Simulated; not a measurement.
# GeNH2 (quartet): PBE, r2SCAN, PBE0, B3LYP, CAM-B3LYP over vertical spin and charge gaps and displaced geometries, cc-pVDZ

How well do these functionals follow the top wave-function level for GeNH2 (quartet) over vertical spin and charge gaps and displaced geometries?

The runs use an electronic-structure code, Gaussian basis; cc-pVDZ, all electrons in the functionals.

To be run: PBE, r2SCAN, PBE0, B3LYP, CAM-B3LYP, at charge 0, quartet; charge 0, doublet; charge 0, sextet; charge 1, triplet; charge 1, quintet; displaced geometry v1; displaced geometry v2 (not every functional at every point).

23 further runs of the same task are left out: 2 for a known fault of the program, 9 that didn't finish, 12 set aside as unsound or not needed.

### Step 1. What is computed

The geometry is a PBE0/def2-TZVP stationary point (not a proven minimum). No spin-orbit coupling is included. The filled d shell of Ge may be among the frozen orbitals whatever the setting's name suggests; the logs give the count.

4 atoms, charge 0, spin multiplicity 4.

Atoms are counted from 1 here; the program's logs count them from 0.

Bond lengths: Ge1–N2 1.931 Å, Ge1–H3 1.558 Å, N2–H4 1.027 Å. Angles: N2–Ge1–H3 110.8°, Ge1–N2–H4 110.3°.

As a file:

```xyz
4

Ge    0.00250    0.04461    0.32197
N    -0.07420   -0.17157   -1.59549
H     0.28443   -1.31809    1.02201
H     0.56682    0.48721   -2.05387
```

No dispersion term is added. B3LYP takes the VWN-RPA correlation.

The geometry shown and the zero of energy belong to the point charge 0, quartet. The yardstick, UCCSDT(Q), and other wave-function levels (R restricted, U unrestricted, valence and pair active spaces) come from earlier runs.

### Step 2. PBE, charge 0, quartet

File in.yaml:

```yaml
crystal:
  periodic: [false, false, false]
  atoms:
    - {symbol: Ge, position_ang: [0.002496, 0.044611, 0.321966]}
    - {symbol: N, position_ang: [-0.074202, -0.171566, -1.595492]}
    - {symbol: H, position_ang: [0.284433, -1.318092, 1.022012]}
    - {symbol: H, position_ang: [0.566824, 0.487213, -2.053874]}
basis:
  gaussian: {orbitals: cc-pVDZ}
magnetization: {spin_polarized: true, initial_magnetization: 3}
hamiltonian: {xc: {name: PBE}}
output: {orbitals: {seedname: orbitals}}
```

Command:

```bash
dft run in.yaml --threads 1 --pin off --events-out ev --progress --plain --max-ram 2393MiB
```

Standard output, shortened:

```text
Functional definition: PBE
  name "PBE"
  cite "Perdew, Burke & Ernzerhof, Phys. Rev. Lett. 77, 3865 (1996) doi:10.1103/PhysRevLett.77.3865"
  parent pbe
[...]
551 factors; integrals over basis functions are off by at most 1.1e-3 eV
[...]
mean field -58025.08668818 eV, -2132.3826049741 hartree, gradient 2.3e-5 eV, S^2 3.754358; 0 other end points of the search recorded, 0 dependent functions left out
reference -58025.08671785 eV, -2132.3826060647 hartree; 22, 19 occupied and 29, 32 virtual orbitals, 551 factors
Total energy: -58025.08671785 eV, -2132.3826060647 hartree
```

Run time: 2.7 s. Hardware: 1 thread of Intel Xeon at 2.50GHz, shared host.

From the report: ⟨S²⟩ of the determinant 3.754 (pure quartet: 3.75).

### Step 3. PBE, charge 0, doublet

Edit in.yaml of step 2 so:

```diff
@@ -9,3 +9,3 @@
   gaussian: {orbitals: cc-pVDZ}
-magnetization: {spin_polarized: true, initial_magnetization: 3}
+magnetization: {spin_polarized: true, initial_magnetization: 1}
 hamiltonian: {xc: {name: PBE}}
```

Launched as before.

Standard output, shortened:

```text
Functional definition: PBE
  name "PBE"
  cite "Perdew, Burke & Ernzerhof, Phys. Rev. Lett. 77, 3865 (1996) doi:10.1103/PhysRevLett.77.3865"
  parent pbe
[...]
551 factors; integrals over basis functions are off by at most 1.1e-3 eV
[...]
mean field -58026.99568112 eV, -2132.4527591709 hartree, gradient 5.3e-5 eV, S^2 0.769597; 2 other end points of the search recorded, 0 dependent functions left out
reference -58026.99570893 eV, -2132.4527601928 hartree; 21, 20 occupied and 30, 31 virtual orbitals, 551 factors
Total energy: -58026.99570893 eV, -2132.4527601928 hartree
```

It took 2.8 s on 1 thread of Intel Xeon at 2.50GHz, shared host.

From the report: ⟨S²⟩ of the determinant 0.770 (pure doublet: 0.75).

From charge 0, quartet: -44.0 kcal/mol.

### Step 4. PBE, charge 0, sextet

Edit in.yaml of step 3 so:

```diff
@@ -9,3 +9,3 @@
   gaussian: {orbitals: cc-pVDZ}
-magnetization: {spin_polarized: true, initial_magnetization: 1}
+magnetization: {spin_polarized: true, initial_magnetization: 5}
 hamiltonian: {xc: {name: PBE}}
```

Launched as before.

Standard output, shortened:

```text
Functional definition: PBE
  name "PBE"
  cite "Perdew, Burke & Ernzerhof, Phys. Rev. Lett. 77, 3865 (1996) doi:10.1103/PhysRevLett.77.3865"
  parent pbe
[...]
551 factors; integrals over basis functions are off by at most 1.1e-3 eV
[...]
mean field -58018.68450866 eV, -2132.1473292164 hartree, gradient 8.5e-5 eV, S^2 8.753765; 1 other end points of the search recorded, 0 dependent functions left out
reference -58018.68454062 eV, -2132.1473303910 hartree; 23, 18 occupied and 28, 33 virtual orbitals, 551 factors
Total energy: -58018.68454062 eV, -2132.1473303910 hartree
```

Run time: 3 s. Hardware: 1 thread of Intel Xeon at 2.50GHz, shared host.

From the report: ⟨S²⟩ of the determinant 8.754 (pure sextet: 8.75).

From charge 0, quartet: +147.6 kcal/mol.

### Step 5. PBE, charge 1, triplet

Edit in.yaml of step 4 so:

```diff
@@ -9,3 +9,4 @@
   gaussian: {orbitals: cc-pVDZ}
-magnetization: {spin_polarized: true, initial_magnetization: 5}
+total_charge: 1
+magnetization: {spin_polarized: true, initial_magnetization: 2}
 hamiltonian: {xc: {name: PBE}}
```

Launched as before.

Standard output, shortened:

```text
Functional definition: PBE
  name "PBE"
  cite "Perdew, Burke & Ernzerhof, Phys. Rev. Lett. 77, 3865 (1996) doi:10.1103/PhysRevLett.77.3865"
  parent pbe
[...]
551 factors; integrals over basis functions are off by at most 1.1e-3 eV
[...]
mean field -58017.91123523 eV, -2132.1189119420 hartree, gradient 5.2e-5 eV, S^2 2.009015; 0 other end points of the search recorded, 0 dependent functions left out
reference -58017.91126223 eV, -2132.1189129342 hartree; 21, 19 occupied and 30, 32 virtual orbitals, 551 factors
Total energy: -58017.91126223 eV, -2132.1189129342 hartree
```

Run time: 2.7 s. Hardware: 1 thread of Intel Xeon at 2.50GHz, shared host.

From the report: ⟨S²⟩ of the determinant 2.009 (pure triplet: 2.00).

From charge 0, quartet: +165.5 kcal/mol.

### Step 6. PBE, charge 1, quintet

Edit in.yaml of step 5 so:

```diff
@@ -10,3 +10,3 @@
 total_charge: 1
-magnetization: {spin_polarized: true, initial_magnetization: 2}
+magnetization: {spin_polarized: true, initial_magnetization: 4}
 hamiltonian: {xc: {name: PBE}}
```

Launched as before.

Standard output, shortened:

```text
Functional definition: PBE
  name "PBE"
  cite "Perdew, Burke & Ernzerhof, Phys. Rev. Lett. 77, 3865 (1996) doi:10.1103/PhysRevLett.77.3865"
  parent pbe
[...]
551 factors; integrals over basis functions are off by at most 1.1e-3 eV
[...]
mean field -58014.30942916 eV, -2131.9865480105 hartree, gradient 1.7e-5 eV, S^2 6.005702; 0 other end points of the search recorded, 0 dependent functions left out
reference -58014.30945889 eV, -2131.9865491030 hartree; 22, 18 occupied and 29, 33 virtual orbitals, 551 factors
Total energy: -58014.30945889 eV, -2131.9865491030 hartree
```

Wall time 2.5 s (1 thread of Intel Xeon at 2.50GHz, shared host).

From the report: ⟨S²⟩ of the determinant 6.006 (pure quintet: 6.00).

From charge 0, quartet: +248.5 kcal/mol.

### Step 7. PBE, displaced geometry v1

File in.yaml:

```yaml
crystal:
  periodic: [false, false, false]
  atoms:
    - {symbol: Ge, position_ang: [0.002724, 0.046894, 0.324612]}
    - {symbol: N, position_ang: [-0.074807, -0.185426, -1.603999]}
    - {symbol: H, position_ang: [0.331792, -1.272642, 0.970892]}
    - {symbol: H, position_ang: [0.511406, 0.469849, -2.075192]}
basis:
  gaussian: {orbitals: cc-pVDZ}
magnetization: {spin_polarized: true, initial_magnetization: 3}
hamiltonian: {xc: {name: PBE}}
output: {orbitals: {seedname: orbitals}}
```

Same command.

Standard output, shortened:

```text
Functional definition: PBE
  name "PBE"
  cite "Perdew, Burke & Ernzerhof, Phys. Rev. Lett. 77, 3865 (1996) doi:10.1103/PhysRevLett.77.3865"
  parent pbe
[...]
551 factors; integrals over basis functions are off by at most 9.8e-4 eV
[...]
mean field -58025.01114045 eV, -2132.3798286462 hartree, gradient 1.1e-5 eV, S^2 3.754421; 0 other end points of the search recorded, 0 dependent functions left out
reference -58025.01116990 eV, -2132.3798297286 hartree; 22, 19 occupied and 29, 32 virtual orbitals, 551 factors
Total energy: -58025.01116990 eV, -2132.3798297286 hartree
```

Run time: 2.8 s. Hardware: 1 thread of Intel Xeon at 2.50GHz, shared host.

From the report: ⟨S²⟩ of the determinant 3.754 (pure quartet: 3.75).

From charge 0, quartet: +1.7 kcal/mol.

### Step 8. PBE, displaced geometry v2

File in.yaml:

```yaml
crystal:
  periodic: [false, false, false]
  atoms:
    - {symbol: Ge, position_ang: [0.029604, 0.044463, 0.319850]}
    - {symbol: N, position_ang: [-0.211968, -0.163340, -1.586014]}
    - {symbol: H, position_ang: [0.223287, -1.342290, 1.023310]}
    - {symbol: H, position_ang: [0.588787, 0.407746, -2.034362]}
basis:
  gaussian: {orbitals: cc-pVDZ}
magnetization: {spin_polarized: true, initial_magnetization: 3}
hamiltonian: {xc: {name: PBE}}
output: {orbitals: {seedname: orbitals}}
```

The command is unchanged.

Standard output, shortened:

```text
Functional definition: PBE
  name "PBE"
  cite "Perdew, Burke & Ernzerhof, Phys. Rev. Lett. 77, 3865 (1996) doi:10.1103/PhysRevLett.77.3865"
  parent pbe
[...]
553 factors; integrals over basis functions are off by at most 1.2e-3 eV
[...]
mean field -58025.07281342 eV, -2132.3820950861 hartree, gradient 3.0e-5 eV, S^2 3.754334; 0 other end points of the search recorded, 0 dependent functions left out
reference -58025.07284310 eV, -2132.3820961768 hartree; 22, 19 occupied and 29, 32 virtual orbitals, 553 factors
Total energy: -58025.07284310 eV, -2132.3820961768 hartree
```

It took 2.3 s on 1 thread of Intel Xeon at 2.50GHz, shared host.

From the report: ⟨S²⟩ of the determinant 3.754 (pure quartet: 3.75).

From charge 0, quartet: +0.3 kcal/mol.

### Step 9. r2SCAN, charge 0, quartet

File in.yaml:

```yaml
crystal:
  periodic: [false, false, false]
  atoms:
    - {symbol: Ge, position_ang: [0.002496, 0.044611, 0.321966]}
    - {symbol: N, position_ang: [-0.074202, -0.171566, -1.595492]}
    - {symbol: H, position_ang: [0.284433, -1.318092, 1.022012]}
    - {symbol: H, position_ang: [0.566824, 0.487213, -2.053874]}
basis:
  gaussian: {orbitals: cc-pVDZ}
magnetization: {spin_polarized: true, initial_magnetization: 3}
hamiltonian: {xc: {name: r2SCAN}}
output: {forces: true}
```

Same command.

Standard output:

```text
Functional definition: r2SCAN
  name "r2SCAN"
  cite "Furness, Kaplan, Ning, Perdew & Sun, J. Phys. Chem. Lett. 11, 8208 (2020) doi:10.1021/acs.jpclett.0c02405"
  cite "Furness, Kaplan, Ning, Perdew & Sun, J. Phys. Chem. Lett. 11, 9248 (2020) doi:10.1021/acs.jpclett.0c03077"
  parent r2scan
  parameter k0 = 0.174
  parameter k1 = 0.065
  parameter a1 = 4.9479
  exchange = r2scan_x(k0 = k0, k1 = k1, a1 = a1)
  correlation = r2scan_c
551 factors; integrals over basis functions are off by at most 1.1e-3 eV
mean field evaluation 1: about -58031.9560 eV, gradient 2.3e1 eV
mean field evaluation 2: about -58019.5764 eV, gradient 4.9e1 eV
mean field evaluation 4: about -58034.4840 eV, gradient 2.2e0 eV
mean field evaluation 8: about -58034.5275 eV, gradient 5.5e-2 eV
mean field evaluation 16: about -58034.5275 eV, gradient 6.3e-5 eV
mean field -58034.52750152 eV, -2132.7295484651 hartree, gradient 1.2e-5 eV, S^2 3.760200; 0 other end points of the search recorded, 0 dependent functions left out
the calculation of the forces begins
reference -58034.52751091 eV, -2132.7295488102 hartree; 22, 19 occupied and 29, 32 virtual orbitals, 551 factors
Total energy: -58034.52751091 eV, -2132.7295488102 hartree
Atom 0 at     0.002496     0.044611     0.321966 Å, force     0.006459     0.137345     0.346559 eV/Å
Atom 1 at    -0.074202    -0.171566    -1.595492 Å, force    -0.289371    -0.377229    -0.130621 eV/Å
Atom 2 at     0.284433    -1.318092     1.022012 Å, force     0.003616    -0.059986    -0.020065 eV/Å
Atom 3 at     0.566824     0.487213    -2.053874 Å, force     0.279297     0.299870    -0.195873 eV/Å
Dipole moment:     0.145400     0.193027    -0.072312 e Å
```

Run time: 6.5 s. Hardware: 1 thread of Intel Xeon at 2.50GHz, shared host.

From the report: ⟨S²⟩ of the determinant 3.760 (pure quartet: 3.75).

### Step 10. r2SCAN, charge 0, doublet

Edit in.yaml of step 9 so:

```diff
@@ -9,3 +9,3 @@
   gaussian: {orbitals: cc-pVDZ}
-magnetization: {spin_polarized: true, initial_magnetization: 3}
+magnetization: {spin_polarized: true, initial_magnetization: 1}
 hamiltonian: {xc: {name: r2SCAN}}
```

The command is unchanged.

Standard output:

```text
Functional definition: r2SCAN
  name "r2SCAN"
  cite "Furness, Kaplan, Ning, Perdew & Sun, J. Phys. Chem. Lett. 11, 8208 (2020) doi:10.1021/acs.jpclett.0c02405"
  cite "Furness, Kaplan, Ning, Perdew & Sun, J. Phys. Chem. Lett. 11, 9248 (2020) doi:10.1021/acs.jpclett.0c03077"
  parent r2scan
  parameter k0 = 0.174
  parameter k1 = 0.065
  parameter a1 = 4.9479
  exchange = r2scan_x(k0 = k0, k1 = k1, a1 = a1)
  correlation = r2scan_c
551 factors; integrals over basis functions are off by at most 1.1e-3 eV
mean field evaluation 1: about -58023.4064 eV, gradient 4.9e1 eV
mean field evaluation 2: about -57901.6267 eV, gradient 1.1e2 eV
mean field evaluation 4: about -58031.7189 eV, gradient 2.5e1 eV
mean field evaluation 8: about -58036.1163 eV, gradient 3.2e-1 eV
mean field evaluation 16: about -58036.1219 eV, gradient 5.5e-3 eV
mean field -58036.12189077 eV, -2132.7881411895 hartree, gradient 3.8e-5 eV, S^2 0.822491; 2 other end points of the search recorded, 0 dependent functions left out
the calculation of the forces begins
reference -58036.12189975 eV, -2132.7881415194 hartree; 21, 20 occupied and 30, 31 virtual orbitals, 551 factors
Total energy: -58036.12189975 eV, -2132.7881415194 hartree
Atom 0 at     0.002496     0.044611     0.321966 Å, force    -0.161693     0.705727    -2.475569 eV/Å
Atom 1 at    -0.074202    -0.171566    -1.595492 Å, force     0.152021    -0.373559     2.888115 eV/Å
Atom 2 at     0.284433    -1.318092     1.022012 Å, force    -0.031639    -0.663390    -0.150607 eV/Å
Atom 3 at     0.566824     0.487213    -2.053874 Å, force     0.041312     0.331222    -0.261939 eV/Å
Dipole moment:     0.230924     0.105171     0.171220 e Å
```

Wall time 7 s (1 thread of Intel Xeon at 2.50GHz, shared host).

From the report: ⟨S²⟩ of the determinant 0.822 (pure doublet: 0.75).

From charge 0, quartet: -36.8 kcal/mol.

### Step 11. r2SCAN, charge 0, sextet

Edit in.yaml of step 10 so:

```diff
@@ -9,4 +9,3 @@
   gaussian: {orbitals: cc-pVDZ}
-magnetization: {spin_polarized: true, initial_magnetization: 1}
+magnetization: {spin_polarized: true, initial_magnetization: 5}
 hamiltonian: {xc: {name: r2SCAN}}
-output: {forces: true}
```

The command is unchanged.

Standard output, shortened:

```text
Functional definition: r2SCAN
  name "r2SCAN"
  cite "Furness, Kaplan, Ning, Perdew & Sun, J. Phys. Chem. Lett. 11, 8208 (2020) doi:10.1021/acs.jpclett.0c02405"
  cite "Furness, Kaplan, Ning, Perdew & Sun, J. Phys. Chem. Lett. 11, 9248 (2020) doi:10.1021/acs.jpclett.0c03077"
  parent r2scan
[...]
551 factors; integrals over basis functions are off by at most 1.1e-3 eV
[...]
mean field -58028.17193932 eV, -2132.4959858626 hartree, gradient 5.7e-5 eV, S^2 8.757962; 1 other end points of the search recorded, 0 dependent functions left out
reference -58028.17194949 eV, -2132.4959862362 hartree; 23, 18 occupied and 28, 33 virtual orbitals, 551 factors
Total energy: -58028.17194949 eV, -2132.4959862362 hartree
```

It took 6 s on 1 thread of Intel Xeon at 2.50GHz, shared host.

From the report: ⟨S²⟩ of the determinant 8.758 (pure sextet: 8.75).

From charge 0, quartet: +146.6 kcal/mol.

### Step 12. r2SCAN, charge 1, triplet

Edit in.yaml of step 11 so:

```diff
@@ -9,3 +9,4 @@
   gaussian: {orbitals: cc-pVDZ}
-magnetization: {spin_polarized: true, initial_magnetization: 5}
+total_charge: 1
+magnetization: {spin_polarized: true, initial_magnetization: 2}
 hamiltonian: {xc: {name: r2SCAN}}
```

Same command.

Standard output, shortened:

```text
Functional definition: r2SCAN
  name "r2SCAN"
  cite "Furness, Kaplan, Ning, Perdew & Sun, J. Phys. Chem. Lett. 11, 8208 (2020) doi:10.1021/acs.jpclett.0c02405"
  cite "Furness, Kaplan, Ning, Perdew & Sun, J. Phys. Chem. Lett. 11, 9248 (2020) doi:10.1021/acs.jpclett.0c03077"
  parent r2scan
[...]
551 factors; integrals over basis functions are off by at most 1.1e-3 eV
[...]
mean field -58027.11655540 eV, -2132.4572012185 hartree, gradient 3.4e-5 eV, S^2 2.022083; 2 other end points of the search recorded, 0 dependent functions left out
reference -58027.11656461 eV, -2132.4572015570 hartree; 21, 19 occupied and 30, 32 virtual orbitals, 551 factors
Total energy: -58027.11656461 eV, -2132.4572015570 hartree
```

Wall time 5.5 s (1 thread of Intel Xeon at 2.50GHz, shared host).

From the report: ⟨S²⟩ of the determinant 2.022 (pure triplet: 2.00).

From charge 0, quartet: +170.9 kcal/mol.

### Step 13. r2SCAN, charge 1, quintet

Edit in.yaml of step 12 so:

```diff
@@ -10,3 +10,3 @@
 total_charge: 1
-magnetization: {spin_polarized: true, initial_magnetization: 2}
+magnetization: {spin_polarized: true, initial_magnetization: 4}
 hamiltonian: {xc: {name: r2SCAN}}
```

Launched as before.

Standard output, shortened:

```text
Functional definition: r2SCAN
  name "r2SCAN"
  cite "Furness, Kaplan, Ning, Perdew & Sun, J. Phys. Chem. Lett. 11, 8208 (2020) doi:10.1021/acs.jpclett.0c02405"
  cite "Furness, Kaplan, Ning, Perdew & Sun, J. Phys. Chem. Lett. 11, 9248 (2020) doi:10.1021/acs.jpclett.0c03077"
  parent r2scan
[...]
551 factors; integrals over basis functions are off by at most 1.1e-3 eV
[...]
mean field -58023.81938601 eV, -2132.3360324785 hartree, gradient 8.5e-6 eV, S^2 6.011409; 0 other end points of the search recorded, 0 dependent functions left out
reference -58023.81939586 eV, -2132.3360328406 hartree; 22, 18 occupied and 29, 33 virtual orbitals, 551 factors
Total energy: -58023.81939586 eV, -2132.3360328406 hartree
```

Run time: 5.5 s. Hardware: 1 thread of Intel Xeon at 2.50GHz, shared host.

From the report: ⟨S²⟩ of the determinant 6.011 (pure quintet: 6.00).

From charge 0, quartet: +246.9 kcal/mol.

### Step 14. r2SCAN, displaced geometry v1

File in.yaml:

```yaml
crystal:
  periodic: [false, false, false]
  atoms:
    - {symbol: Ge, position_ang: [0.002724, 0.046894, 0.324612]}
    - {symbol: N, position_ang: [-0.074807, -0.185426, -1.603999]}
    - {symbol: H, position_ang: [0.331792, -1.272642, 0.970892]}
    - {symbol: H, position_ang: [0.511406, 0.469849, -2.075192]}
basis:
  gaussian: {orbitals: cc-pVDZ}
magnetization: {spin_polarized: true, initial_magnetization: 3}
hamiltonian: {xc: {name: r2SCAN}}
output: {forces: true}
```

Same command.

Standard output:

```text
Functional definition: r2SCAN
  name "r2SCAN"
  cite "Furness, Kaplan, Ning, Perdew & Sun, J. Phys. Chem. Lett. 11, 8208 (2020) doi:10.1021/acs.jpclett.0c02405"
  cite "Furness, Kaplan, Ning, Perdew & Sun, J. Phys. Chem. Lett. 11, 9248 (2020) doi:10.1021/acs.jpclett.0c03077"
  parent r2scan
  parameter k0 = 0.174
  parameter k1 = 0.065
  parameter a1 = 4.9479
  exchange = r2scan_x(k0 = k0, k1 = k1, a1 = a1)
  correlation = r2scan_c
551 factors; integrals over basis functions are off by at most 9.8e-4 eV
mean field evaluation 1: about -58031.7742 eV, gradient 2.4e1 eV
mean field evaluation 2: about -58018.7760 eV, gradient 5.0e1 eV
mean field evaluation 4: about -58034.4253 eV, gradient 2.4e0 eV
mean field evaluation 8: about -58034.4737 eV, gradient 4.9e-2 eV
mean field evaluation 16: about -58034.4737 eV, gradient 6.6e-5 eV
mean field -58034.47369493 eV, -2132.7275711094 hartree, gradient 6.6e-5 eV, S^2 3.760370; 0 other end points of the search recorded, 0 dependent functions left out
the calculation of the forces begins
reference -58034.47370430 eV, -2132.7275714538 hartree; 22, 19 occupied and 29, 32 virtual orbitals, 551 factors
Total energy: -58034.47370430 eV, -2132.7275714538 hartree
Atom 0 at     0.002724     0.046894     0.324612 Å, force    -0.165224     0.827741    -0.307264 eV/Å
Atom 1 at    -0.074807    -0.185426    -1.603999 Å, force    -1.081560    -1.255358     0.736786 eV/Å
Atom 2 at     0.331792    -1.272642     0.970892 Å, force     0.183732    -0.799424     0.394477 eV/Å
Atom 3 at     0.511406     0.469849    -2.075192 Å, force     1.063052     1.227041    -0.823999 eV/Å
Dipole moment:     0.136480     0.186132    -0.065331 e Å
```

Wall time 6.5 s (1 thread of Intel Xeon at 2.50GHz, shared host).

From the report: ⟨S²⟩ of the determinant 3.760 (pure quartet: 3.75).

From charge 0, quartet: +1.2 kcal/mol.

(Continued in part 2 of 3.)
